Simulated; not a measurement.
# Re(001) (R-3m bulk, slab 11 Å thick): simulated STM

The task: relax Re(001) (R-3m bulk, slab 11 Å thick) and compute the vacuum tail of its states by energy, as an STM tip samples it.

Program: an electronic-structure code. Level of theory: DFT PBEsol, scalar-relativistic, plane waves, PAW. These are calculated values, not measurements.

## 1. The system as given

Symmetry: P3m1, No. 156, trigonal system. The conventional cell has a = 2.768 Å, b = 2.768 Å, c = 28.163 Å, α = 90.00°, β = 90.00°, γ = 120.00°. Around Re (site symmetry 3m) lie 9 Re at 2.74 to 2.77 Å. Around Re (site symmetry 3m) lie 12 Re at 2.74 to 2.77 Å. Around Re (site symmetry 3m) lie 12 Re at 2.75 to 2.77 Å. Re (site symmetry 3m) is surrounded by 9 Re at 2.75 to 2.77 Å.

Structure file:

```
Re
1.0
     2.76785    0.00000    0.00000
    -1.38392    2.39703    0.00000
     0.00000    0.00000   28.16338
Re
6
Direct
  0.66667 0.33333 0.30181
  0.00000 0.00000 0.38102
  0.66667 0.33333 0.46034
  0.33333 0.66667 0.53966
  0.66667 0.33333 0.61887
  0.33333 0.66667 0.69819
```

Slab cut from the bulk at the bulk's listed lattice constants, lower half held.

## 2. Relaxing the atoms

Contents of input.yaml:

```yaml
crystal:
  lattice:
    - [2.7678463, 0.0, 0.0]
    - [-1.38392315, 2.39702521, 0.0]
    - [0.0, 0.0, 28.163375538]
  atoms:
    - { symbol: Re, position: [0.66666667, 0.33333333, 0.3018104129] }
    - { symbol: Re, position: [0.0, 0.0, 0.3810241587] }
    - { symbol: Re, position: [0.66666667, 0.33333333, 0.4603413828] }
    - { symbol: Re, position: [0.33333333, 0.66666667, 0.5396586172] }
    - { symbol: Re, position: [0.66666667, 0.33333333, 0.6188723527] }
    - { symbol: Re, position: [0.33333333, 0.66666667, 0.6981895871] }
basis:
  ecutwfc: 420
  fft_grid_basis: typed
kpoints:
  mp_grid: { grid: [12, 12, 1] }
hamiltonian:
  xc: pbesol
scf:
  occupations: { method: gaussian, width: 0.1 }
output:
  forces: true
  eigenvalues: true
efield:
  axis: 3
  dipole_correction: true
  ramp_width: 0.04
relax:
  adjacent_minimum: "off"
  f_tol: 0.04
  max_steps: 40
  constraints: [{ sites: [0, 1, 2] }]
```

Started as:

```sh
$ dft run input.yaml --threads 1 --pin off --max-ram 2211MiB --backend cpu --events-out ev --progress --plain --runs-dir out
```

Standard output:

```text
Warning: RAYON_NUM_THREADS=1 ignored (pool sized by the plan → 1); use --threads N
Engine: dft, aarch64-unknown-linux-gnu
Pseudopotentials: kind: paw
Pseudopotential: Re, paw, valence charge 15, recommended cutoff 420 eV (normal), Re.paw
Functional definition: PBEsol
  exchange = pbesol_x
  correlation = pbesol_c
Crystal: 6 atoms, lattice volume = 186.853 Å³
Basis set: ecut = 420 eV, 3671 PW (Γ), exchange–correlation on 40×40×384 points (8 copies of the dense FFT grid, shifted against one another)
Bands: 54, of which v1, the nominal top of the filled ones, is band 45 counted from 1 (44 counted from 0)
Symmetry: 6 space group operations
Space group: P3m1 (ITA 156), of the structure as read, at distance tolerance 5.7e-5 Å
k-points: 19 of 144 (time reversal used)
Non-local potential: Re, projectors of the file, l = 0: 3, l = 1: 2, l = 2: 2, l = 3: 1
PAW form: soft (Blöchl's): semilocal exchange-correlation on the pseudo side does not see the compensation charge
PAW frozen core: Re, regenerated for the run's functional, and the local potential with it (the file was generated under x = pbe(κ = 0.804, μ = 0.2195149727645171), c = pbe(β = 0.06672455060314922))
PAW one-centre angular grid: Re, 590 points (default); XC on 64 Gauss nodes
Initial density: superposition of atomic densities (neutral atoms: chi_scale 0, normalization atom), corrected by the library's trained network
Initial wavefunctions: pseudopotential atomic-orbital guess
Functional: x = pbesol(κ = 0.804, μ = 0.12345679012345678), c = pbesol(β = 0.046)
SCF iter   1: F=—  HF=-64420.753743 eV  |F-HF|=—  |Δ(HF+E_count)|=         —  Δρ=9.91e-3  dr2=2.19e0  ethr=1.77e-3  p=-0.003 e·Å  D=-2.97e-3 V/Å  ΔV_dip=0.08 eV  dr2_dipole=1.62e-1  V_vac-E_F(+/−)=5.21/5.12 eV  ⟨swp⟩=8.2  Hψ=4841  notcnv=0
efield: sawtooth ramp at fractional position 0.9800 (placed from the atoms, in the widest stretch of the axis that holds none; the zero of the levels goes with the place), width 0.0400; the density the first Hamiltonian is built on has a dipole p = -0.003 e·Å; the dipole correction subtracts the counter field D = -2.97e-3 V/Å, which shifts the + side's vacuum level by +0.08 eV against the − side's; the planar-averaged density in the ramp window peaks in size at 1.8e-5 e/Å³
preconditioner: auto → LDOS  [metal: Δε(μ)=0.020 eV  Ē_g=5.066 eV  σ=0.100 eV  W_gap=0.11  n_scr=20 (ndim 8)  ℏωp=17.6 eV  f_vac=0.474  D(μ)=6.87/eV (n_scr^D=22)  β→1.0]
SCF iter   2: F=—  HF=-64420.704289 eV  |F-HF|=—  |Δ(HF+E_count)|=   4.95e-2  Δρ=3.37e-3  dr2=2.19e-1  ethr=1.77e-3  p=0.001 e·Å  D=5.80e-4 V/Å  ΔV_dip=-0.02 eV  dr2_dipole=6.10e-2  V_vac-E_F(+/−)=5.12/5.14 eV  ⟨swp⟩=1.9  Hψ=1244  notcnv=0  defer=1
SCF iter   3: F=—  HF=-64420.704478 eV  |F-HF|=—  |Δ(HF+E_count)|=   1.89e-4  Δρ=2.25e-3  dr2=5.77e-2  ethr=2.43e-4  p=-0.001 e·Å  D=-1.22e-3 V/Å  ΔV_dip=0.03 eV  dr2_dipole=1.13e-2  V_vac-E_F(+/−)=5.26/5.22 eV  ⟨swp⟩=2.0  Hψ=1448  notcnv=0  defer=51
SCF iter   4: F=—  HF=-64420.699020 eV  |F-HF|=—  |Δ(HF+E_count)|=   5.46e-3  Δρ=6.68e-4  dr2=6.61e-3  ethr=6.41e-5  p=0.000 e·Å  D=2.04e-4 V/Å  ΔV_dip=-0.01 eV  dr2_dipole=2.59e-3  V_vac-E_F(+/−)=5.19/5.20 eV  ⟨swp⟩=2.0  Hψ=1364  notcnv=0  defer=51
SCF iter   5: F=—  HF=-64420.698865 eV  |F-HF|=—  |Δ(HF+E_count)|=   1.55e-4  Δρ=1.71e-4  dr2=7.58e-4  ethr=7.34e-6  p=0.000 e·Å  D=1.93e-4 V/Å  ΔV_dip=-0.01 eV  dr2_dipole=4.14e-4  V_vac-E_F(+/−)=5.20/5.20 eV  ⟨swp⟩=2.6  Hψ=1522  notcnv=0  defer=8
SCF iter   6: F=—  HF=-64420.698856 eV  |F-HF|=—  |Δ(HF+E_count)|=   8.84e-6  Δρ=7.11e-5  dr2=4.07e-5  ethr=8.42e-7  p=0.000 e·Å  D=2.76e-4 V/Å  ΔV_dip=-0.01 eV  dr2_dipole=1.49e-5  V_vac-E_F(+/−)=5.19/5.20 eV  ⟨swp⟩=1.9  Hψ=1200  notcnv=0  defer=8
SCF iter   7: F=-64420.698860 eV  HF=-64420.698861 eV  |F-HF|=1.03e-6  |Δ(HF+E_count)|=   4.52e-6  Δρ=1.58e-5  dr2=1.43e-6  ethr=4.44e-8  p=0.000 e·Å  D=3.16e-4 V/Å  ΔV_dip=-0.01 eV  dr2_dipole=5.88e-7  V_vac-E_F(+/−)=5.19/5.20 eV  ⟨swp⟩=11.5  Hψ=4420  notcnv=0
SCF 1 converged in 7 iterations: F = -64420.698860 eV  dr2 = 1.43e-6
relax step   1: F+E_penalty+E_count = -64420.69885971 eV  Δ(F+E_penalty+E_count) = +0.000e0 eV  max|allowed force component| = 1.368e0 eV/Å  Δτ_max = 0.0000 Å  (7 SCF iters, dr2 threshold 4.00e-5 eV, accepted)
Initial density: handed on by an earlier stage of this run
Initial wavefunctions: those handed on with the density
iter 1 solved again at ethr=2.69e-3 eV; its pass at ethr=3.10e-3 eV (dr2=2.42e0 eV) is discarded
SCF iter   1: F=—  HF=-64420.898252 eV  |F-HF|=—  |Δ(HF+E_count)|=         —  Δρ=1.32e-2  dr2=2.64e0  ethr=2.69e-3  p=0.000 e·Å  D=3.16e-4 V/Å  ΔV_dip=-0.01 eV  dr2_dipole=7.21e-1  V_vac-E_F(+/−)=5.27/5.27 eV  ⟨swp⟩=1.2  Hψ=3863  notcnv=0  defer=23
efield: sawtooth ramp at fractional position 0.9800 (handed on by an earlier solve), width 0.0400; the density the first Hamiltonian is built on has a dipole p = 0.000 e·Å; the dipole correction subtracts the counter field D = 3.16e-4 V/Å, which shifts the + side's vacuum level by -0.01 eV against the − side's; the planar-averaged density in the ramp window peaks in size at 6.9e-7 e/Å³
preconditioner: auto → LDOS  [metal: Δε(μ)=0.028 eV  Ē_g=5.219 eV  σ=0.100 eV  W_gap=0.16  n_scr=20 (ndim 8)  ℏωp=17.6 eV  f_vac=0.480  D(μ)=6.77/eV (n_scr^D=22)  β→1.0]
SCF iter   2: F=—  HF=-64420.959728 eV  |F-HF|=—  |Δ(HF+E_count)|=   6.15e-2  Δρ=1.13e-2  dr2=1.15e0  ethr=2.69e-3  p=0.036 e·Å  D=3.52e-2 V/Å  ΔV_dip=-0.99 eV  dr2_dipole=1.39e-1  V_vac-E_F(+/−)=4.25/5.24 eV  ⟨swp⟩=3.1  Hψ=1639  notcnv=0  defer=23
SCF iter   3: F=—  HF=-64420.742497 eV  |F-HF|=—  |Δ(HF+E_count)|=   2.17e-1  Δρ=1.89e-3  dr2=7.92e-2  ethr=1.28e-3  p=0.014 e·Å  D=1.39e-2 V/Å  ΔV_dip=-0.39 eV  dr2_dipole=5.37e-2  V_vac-E_F(+/−)=4.85/5.24 eV  ⟨swp⟩=2.4  Hψ=1724  notcnv=0  defer=52
SCF iter   4: F=—  HF=-64420.736001 eV  |F-HF|=—  |Δ(HF+E_count)|=   6.50e-3  Δρ=1.10e-3  dr2=8.90e-3  ethr=8.80e-5  p=0.010 e·Å  D=9.48e-3 V/Å  ΔV_dip=-0.27 eV  dr2_dipole=4.22e-4  V_vac-E_F(+/−)=4.97/5.23 eV  ⟨swp⟩=1.9  Hψ=1349  notcnv=0  defer=53
SCF iter   5: F=—  HF=-64420.734020 eV  |F-HF|=—  |Δ(HF+E_count)|=   1.98e-3  Δρ=1.95e-4  dr2=1.53e-4  ethr=9.89e-6  p=0.009 e·Å  D=8.80e-3 V/Å  ΔV_dip=-0.25 eV  dr2_dipole=1.25e-6  V_vac-E_F(+/−)=4.99/5.23 eV  ⟨swp⟩=2.3  Hψ=1586  notcnv=0  defer=52
SCF iter   6: F=-64420.733975 eV  HF=-64420.733999 eV  |F-HF|=2.41e-5  |Δ(HF+E_count)|=   2.04e-5  Δρ=5.87e-5  dr2=2.93e-5  ethr=1.11e-7  p=0.009 e·Å  D=8.79e-3 V/Å  ΔV_dip=-0.25 eV  dr2_dipole=2.21e-6  V_vac-E_F(+/−)=4.99/5.23 eV  ⟨swp⟩=11.0  Hψ=5804  notcnv=0
SCF 2 converged in 6 iterations: F = -64420.733975 eV  dr2 = 2.93e-5
relax step   2: F+E_penalty+E_count = -64420.73397531 eV  Δ(F+E_penalty+E_count) = -3.512e-2 eV  max|allowed force component| = 1.774e0 eV/Å  Δτ_max = 0.1945 Å  (6 SCF iters, dr2 threshold 1.00e-4 eV, accepted)
iter 1 solved again at ethr=2.04e-3 eV; its pass at ethr=3.10e-3 eV (dr2=1.84e0 eV) is discarded
SCF iter   1: F=—  HF=-64420.878148 eV  |F-HF|=—  |Δ(HF+E_count)|=         —  Δρ=8.46e-3  dr2=1.84e0  ethr=2.04e-3  p=0.009 e·Å  D=8.79e-3 V/Å  ΔV_dip=-0.25 eV  dr2_dipole=5.84e-1  V_vac-E_F(+/−)=4.99/5.23 eV  ⟨swp⟩=1.0  Hψ=3459  notcnv=0  defer=24
efield: sawtooth ramp at fractional position 0.9800 (handed on by an earlier solve), width 0.0400; the density the first Hamiltonian is built on has a dipole p = 0.009 e·Å; the dipole correction subtracts the counter field D = 8.79e-3 V/Å, which shifts the + side's vacuum level by -0.25 eV against the − side's; the planar-averaged density in the ramp window peaks in size at 1.4e-6 e/Å³
preconditioner: auto → LDOS  [metal: Δε(μ)=0.024 eV  Ē_g=5.187 eV  σ=0.100 eV  W_gap=0.14  n_scr=20 (ndim 8)  ℏωp=17.6 eV  f_vac=0.479  D(μ)=6.18/eV (n_scr^D=20)  β→1.0]
SCF iter   2: F=—  HF=-64420.844415 eV  |F-HF|=—  |Δ(HF+E_count)|=   3.37e-2  Δρ=3.76e-3  dr2=9.52e-2  ethr=2.04e-3  p=0.007 e·Å  D=6.44e-3 V/Å  ΔV_dip=-0.18 eV  dr2_dipole=5.94e-3  V_vac-E_F(+/−)=5.05/5.23 eV  ⟨swp⟩=2.2  Hψ=1124  notcnv=0  defer=24
SCF iter   3: F=—  HF=-64420.838615 eV  |F-HF|=—  |Δ(HF+E_count)|=   5.80e-3  Δρ=2.89e-3  dr2=6.09e-2  ethr=1.06e-4  p=0.011 e·Å  D=1.08e-2 V/Å  ΔV_dip=-0.31 eV  dr2_dipole=9.18e-5  V_vac-E_F(+/−)=4.92/5.22 eV  ⟨swp⟩=3.0  Hψ=2064  notcnv=0  defer=46
SCF iter   4: F=—  HF=-64420.828215 eV  |F-HF|=—  |Δ(HF+E_count)|=   1.04e-2  Δρ=2.90e-4  dr2=4.01e-4  ethr=6.76e-5  p=0.008 e·Å  D=7.95e-3 V/Å  ΔV_dip=-0.22 eV  dr2_dipole=4.76e-7  V_vac-E_F(+/−)=4.99/5.21 eV  ⟨swp⟩=2.0  Hψ=1473  notcnv=0  defer=45
SCF iter   5: F=—  HF=-64420.828139 eV  |F-HF|=—  |Δ(HF+E_count)|=   7.51e-5  Δρ=1.04e-4  dr2=9.33e-5  ethr=1.11e-7  p=0.008 e·Å  D=7.74e-3 V/Å  ΔV_dip=-0.22 eV  dr2_dipole=1.37e-5  V_vac-E_F(+/−)=4.99/5.21 eV  ⟨swp⟩=11.3  Hψ=6114  notcnv=0
SCF iter   6: F=-64420.828129 eV  HF=-64420.828143 eV  |F-HF|=1.37e-5  |Δ(HF+E_count)|=   3.47e-6  Δρ=3.62e-5  dr2=1.47e-5  ethr=1.04e-7  p=0.008 e·Å  D=7.56e-3 V/Å  ΔV_dip=-0.21 eV  dr2_dipole=2.48e-6  V_vac-E_F(+/−)=4.99/5.20 eV  ⟨swp⟩=6.2  Hψ=3654  notcnv=0
SCF 3 converged in 6 iterations: F = -64420.828129 eV  dr2 = 1.47e-5
relax step   3: F+E_penalty+E_count = -64420.82812925 eV  Δ(F+E_penalty+E_count) = -9.415e-2 eV  max|allowed force component| = 9.605e-2 eV/Å  Δτ_max = 0.1062 Å  (6 SCF iters, dr2 threshold 1.00e-4 eV, accepted)
[... 12 lines left out ...]
relax step   4: F+E_penalty+E_count = -64420.83135109 eV  Δ(F+E_penalty+E_count) = -3.222e-3 eV  max|allowed force component| = 4.483e-2 eV/Å  Δτ_max = 0.0421 Å  (8 SCF iters, accepted)
SCF iter   1: F=—  HF=-64420.831251 eV  |F-HF|=—  |Δ(HF+E_count)|=         —  Δρ=5.29e-4  dr2=4.02e-3  ethr=3.01e-5  p=0.007 e·Å  D=7.04e-3 V/Å  ΔV_dip=-0.20 eV  dr2_dipole=8.65e-4  V_vac-E_F(+/−)=5.00/5.20 eV  ⟨swp⟩=2.0  Hψ=1669  notcnv=0
efield: sawtooth ramp at fractional position 0.9800 (handed on by an earlier solve), width 0.0400; the density the first Hamiltonian is built on has a dipole p = 0.007 e·Å; the dipole correction subtracts the counter field D = 7.04e-3 V/Å, which shifts the + side's vacuum level by -0.20 eV against the − side's; the planar-averaged density in the ramp window peaks in size at 7.8e-7 e/Å³
preconditioner: auto → LDOS  [metal: Δε(μ)=0.043 eV  Ē_g=5.169 eV  σ=0.100 eV  W_gap=0.23  n_scr=20 (ndim 8)  ℏωp=17.6 eV  f_vac=0.479  D(μ)=6.56/eV (n_scr^D=22)  β→1.0]
SCF iter   2: F=—  HF=-64420.831151 eV  |F-HF|=—  |Δ(HF+E_count)|=   1.00e-4  Δρ=3.13e-4  dr2=8.10e-4  ethr=4.47e-6  p=0.008 e·Å  D=7.30e-3 V/Å  ΔV_dip=-0.21 eV  dr2_dipole=6.30e-6  V_vac-E_F(+/−)=4.99/5.20 eV  ⟨swp⟩=1.8  Hψ=1276  notcnv=0
SCF iter   3: F=—  HF=-64420.831090 eV  |F-HF|=—  |Δ(HF+E_count)|=   6.07e-5  Δρ=9.97e-5  dr2=9.79e-5  ethr=9.00e-7  p=0.007 e·Å  D=7.20e-3 V/Å  ΔV_dip=-0.20 eV  dr2_dipole=4.23e-6  V_vac-E_F(+/−)=5.00/5.20 eV  ⟨swp⟩=2.3  Hψ=1378  notcnv=0
SCF iter   4: F=—  HF=-64420.831489 eV  |F-HF|=—  |Δ(HF+E_count)|=   3.99e-4  Δρ=1.91e-5  dr2=3.15e-6  ethr=1.09e-7  p=0.007 e·Å  D=7.16e-3 V/Å  ΔV_dip=-0.20 eV  dr2_dipole=6.19e-7  V_vac-E_F(+/−)=5.00/5.20 eV  ⟨swp⟩=3.2  Hψ=1728  notcnv=0
SCF iter   5: F=—  HF=-64420.831489 eV  |F-HF|=—  |Δ(HF+E_count)|=   8.41e-8  Δρ=5.50e-6  dr2=2.17e-7  ethr=3.50e-9  p=0.007 e·Å  D=7.15e-3 V/Å  ΔV_dip=-0.20 eV  dr2_dipole=1.63e-11  V_vac-E_F(+/−)=5.00/5.20 eV  ⟨swp⟩=2.3  Hψ=1462  notcnv=0
SCF iter   6: F=-64420.831489 eV  HF=-64420.831489 eV  |F-HF|=1.33e-8  |Δ(HF+E_count)|=   1.16e-7  Δρ=1.82e-6  dr2=2.23e-8  ethr=1.11e-10  p=0.007 e·Å  D=7.13e-3 V/Å  ΔV_dip=-0.20 eV  dr2_dipole=1.11e-9  V_vac-E_F(+/−)=5.00/5.20 eV  ⟨swp⟩=9.6  Hψ=4515  notcnv=0
SCF 5 converged in 6 iterations: F = -64420.831489 eV  dr2 = 2.23e-8
relax step   5: F+E_penalty+E_count = -64420.83148911 eV  Δ(F+E_penalty+E_count) = -1.380e-4 eV  max|allowed force component| = 5.942e-3 eV/Å  Δτ_max = 0.0051 Å  (6 SCF iters, accepted)
SCF converged after 6 iterations
Free energy (F): -64420.831489 eV
Harris-Foulkes:  -64420.831489 eV  (|F-HF|=1.33e-8)
Internal energy: -64420.798652 eV  (E = F + TS)
E sigma→0 (E₀):  -64420.815071 eV
Entropy (-TS):   -0.032837 eV (-5.473 meV/atom)
Fermi energy:    8.617510 eV
Dipole field:    D = 0.007087 V/Å  (p = 0.007318 e·Å, saw-weighted, corrected)
Work function:   Φ+ = 4.9986 eV   Φ− = 5.1982 eV
Levels:          The Fermi level and band energies are counted from a zero that moves with the ramp; work functions are not
--- Per-component energies (eV) ---
  E_band       = -1802.915743
  E_kinetic    = 3239.993278
  E_local      = -152367.040669  (includes V_loc(G=0)·N_el)
  E_nonlocal   = 308.287405
  E_hartree    = 74854.069335
  E_xc         = -2403.065215
  E_vxc        = -1818.561141  (∫ρ·V_xc dr)
  E_paw        = -51185.961557  (= ΣΔE_a)
  E_vpaw       = -873.725674  (= ΣTr[D̂ρ^β])
  E_aug_tail   = -0.000448  (compensation charges beyond the density's cutoff)
  E_efield     = 0.000026  (sawtooth field / dipole correction)
  E_vefield    = 0.025819  (∫n·V_field dr)
  E_ewald      = 63131.519623
  E_core_change = 1.399569  (= ΣΔE_core)
  E_smearing   = -0.032837  (= −TS)
  E_closure    = 0.000000  (closes the sum)
  Σ components = -64420.831489   (vs F -64420.831489, Δ=0.00e0)
--- Forces (eV/Å), atoms counted from 1 ---
  atom   1  Re     0.00000000     0.00000000     1.54726859
  atom   2  Re    -0.00000000    -0.00000000    -1.63245150
  atom   3  Re     0.00000000    -0.00000000     0.08957938
  atom   4  Re     0.00000000     0.00000000    -0.00594231
  atom   5  Re     0.00000000    -0.00000000     0.00278187
  atom   6  Re    -0.00000000     0.00000000    -0.00121138
  max |Σ_I F_I| component: 2.46e-5 eV/Å
--- Band table (eV; the first three rows and the last of 19) ---
  k-point 0: bands = ["-71.1772", "-71.1232", "-71.0689", "-71.0473", "-71.0348", "-70.9196", "-33.6290", "-33.4651", "-33.2292", "-32.8646", "-32.6280", "-32.6280", "-32.5917", "-32.5669", "-32.5669", "-32.5233", "-32.5233", "-32.4553", "-32.4553", "-32.4110", "-32.4019", "-32.4019", "-32.3098", "-32.3098", "-0.9906", "-0.2059", "0.8356", "1.7625", "2.0491", "2.1073", "6.2860", "6.5650", "6.7805", "6.7805", "6.8249", "6.8249", "6.8805", "7.1124", "7.1124", "7.1760", "7.1760", "7.2131", "7.5598", "7.6126", "7.6126", "7.7030", "7.7030", "8.7906", "9.3958", "9.3958", "9.4160", "9.7807", "9.7807", "10.6397"]
  k-point 1: bands = ["-71.1712", "-71.1174", "-71.0636", "-71.0429", "-71.0310", "-70.9161", "-33.6051", "-33.4494", "-33.2267", "-32.8849", "-32.6845", "-32.6465", "-32.6430", "-32.6183", "-32.5835", "-32.5575", "-32.5393", "-32.4958", "-32.4665", "-32.4566", "-32.4220", "-32.4145", "-32.3511", "-32.3207", "-0.7099", "0.0645", "1.1035", "2.0430", "2.3222", "2.3912", "5.9257", "6.3010", "6.4344", "6.5460", "6.7253", "6.8096", "6.9947", "7.0333", "7.1000", "7.2317", "7.3091", "7.3943", "7.5271", "7.5795", "7.8032", "7.8662", "7.9264", "8.4249", "8.7092", "9.2142", "9.2743", "9.7204", "9.8027", "10.5884"]
  k-point 2: bands = ["-71.1550", "-71.1015", "-71.0493", "-71.0309", "-71.0201", "-70.9067", "-33.5380", "-33.4097", "-33.2322", "-32.9738", "-32.8314", "-32.8012", "-32.7331", "-32.6960", "-32.6538", "-32.6287", "-32.6274", "-32.5823", "-32.5432", "-32.5101", "-32.4979", "-32.4488", "-32.3983", "-32.3509", "0.0674", "0.7937", "1.7970", "2.7569", "3.0136", "3.1263", "5.2600", "5.6281", "5.7559", "5.9716", "6.1802", "6.3528", "6.7646", "7.0231", "7.3906", "7.4695", "7.5432", "7.5464", "7.6688", "7.8353", "7.9439", "7.9588", "8.2700", "8.3546", "8.5597", "9.1221", "9.1589", "9.6787", "9.9000", "10.5084"]
  k-point 18: bands = ["-71.0752", "-71.0121", "-71.0034", "-70.9759", "-70.9537", "-70.8649", "-33.3885", "-33.3838", "-33.3495", "-33.2918", "-33.2785", "-33.2333", "-33.1765", "-33.1327", "-33.1326", "-33.0204", "-32.9765", "-32.8569", "-32.8494", "-32.7922", "-32.7552", "-32.7077", "-32.6085", "-32.5786", "3.6300", "3.8698", "4.1344", "4.2291", "4.3972", "4.4573", "4.6821", "5.0038", "5.1160", "5.1966", "5.2325", "6.4481", "6.4804", "6.5549", "6.6058", "7.1082", "7.1253", "7.1583", "7.1707", "8.5655", "8.6578", "9.4289", "10.2557", "10.7887", "11.0261", "11.1631", "11.9143", "11.9483", "12.0330", "12.0659"]
--- Relaxed structure (5 steps of the walk, 5 accepted, 0 SCFs on fresh bases) ---
  F+E_penalty+E_count = -64420.83148911 eV   max|allowed force component| = 5.942e-3 eV/Å
  atoms:
    - { symbol: Re, position: [0.6666666666666667, 0.33333333333333337, 0.30181041290000005] }
    - { symbol: Re, position: [-4.8315261306619534e-17, 2.467162274647068e-17, 0.38102415870000006] }
    - { symbol: Re, position: [0.6666666666666667, 0.33333333333333337, 0.4603413828] }
    - { symbol: Re, position: [0.3333333333333333, 0.6666666666666667, 0.5373621658180604] }
    - { symbol: Re, position: [0.6666666666666667, 0.33333333333333337, 0.6184997065139054] }
    - { symbol: Re, position: [0.3333333333333333, 0.6666666666666667, 0.6923551715743425] }
```

It took 1.7 min on 1 thread of Arm Neoverse V1, shared host; peak memory 0.44 GiB.

Step by step:

```
step  E - E(step 1) (eV/cell)  largest force component (eV/Å)
   1                   0.0000                          1.3683
   2                  -0.0351                          1.7740
   3                  -0.1293                          0.0960
   4                  -0.1325                          0.0448
   5                  -0.1326                          0.0059
```

Step 1 is the start.

The cell repeats along c, and a dipole correction in the vacuum removes the field between the copies.

Atoms 1, 2, 3, counted from 1, stay fixed.

Read from this run: work function 5.00 eV (top face), 5.20 eV (bottom face); dipole along +c 0.007 e·Å per cell.

[end of part 1 of 2]
